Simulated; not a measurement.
NbRu:

```
CELL_PARAMETERS angstrom
3.00000 0.00000 0.00000
0.00000 3.00000 0.00000
0.00000 0.00000 3.38000
ATOMIC_POSITIONS crystal
Ru 0.50000 0.50000 0.50000
Nb 0.00000 0.00000 0.00000
```

| Item | Value |
| --- | --- |
| Program | unnamed code |
| Task | relaxation of cell and atoms |
| Functional | r2SCAN |
| Dispersion | rVV10 |
| Potentials or basis | built-in PAW |
| Cutoff | 500 eV (not typed: the program's choice for these potentials) |
| k mesh | 9 × 9 × 8 |
| Occupations | fermi-dirac, width 0.05 eV |
| Spin | no spin polarisation |

At the start: volume 15.21 Å³/atom.

**Question.** Where does the relaxation end?

**Answer.** It ends after 5 steps and the volume is 15.65 Å³/atom (+2.9 %); space group P4/mmm (No. 123, to 0.05 Å).

Step by step:
```csv
step,energy change (eV),largest force (eV/Å),volume (Å³)
1,0.0000,0.0000,30.42
2,-0.0251,0.0000,31.40
3,-0.0256,0.0000,31.31
4,-0.0256,0.0000,31.31
5,-0.0262,0.0000,31.31
```

Final structure:
```
Ru Nb
1.0
     3.04942    0.00000    0.00000
     0.00000    3.04942    0.00000
     0.00000    0.00000    3.36688
Ru Nb
1 1
Direct
  0.50000 0.50000 0.50000
  0.00000 0.00000 0.00000
```

Caveat: the plane-wave basis is chosen anew once the cell has moved, so the energies of steps on either side of that aren't comparable; pairwise dispersion overbinds metals, which lowers pressure and volume; the PAW data sets come from PBE, with cores solved anew for the run's functional, which leaves a small shift of forces and pressure.

Run time: the run behind this (2 atoms in its input) took 26 s (wall time) on 2 threads of Arm Neoverse V2, with a peak memory of 0.46 GiB. The command was `dft run input.yaml --threads 2 --pin off --max-ram 5632MiB --backend cpu --events-out ev --progress --plain --runs-dir out`. The host was shared, so the time is rough. The program was a development build.
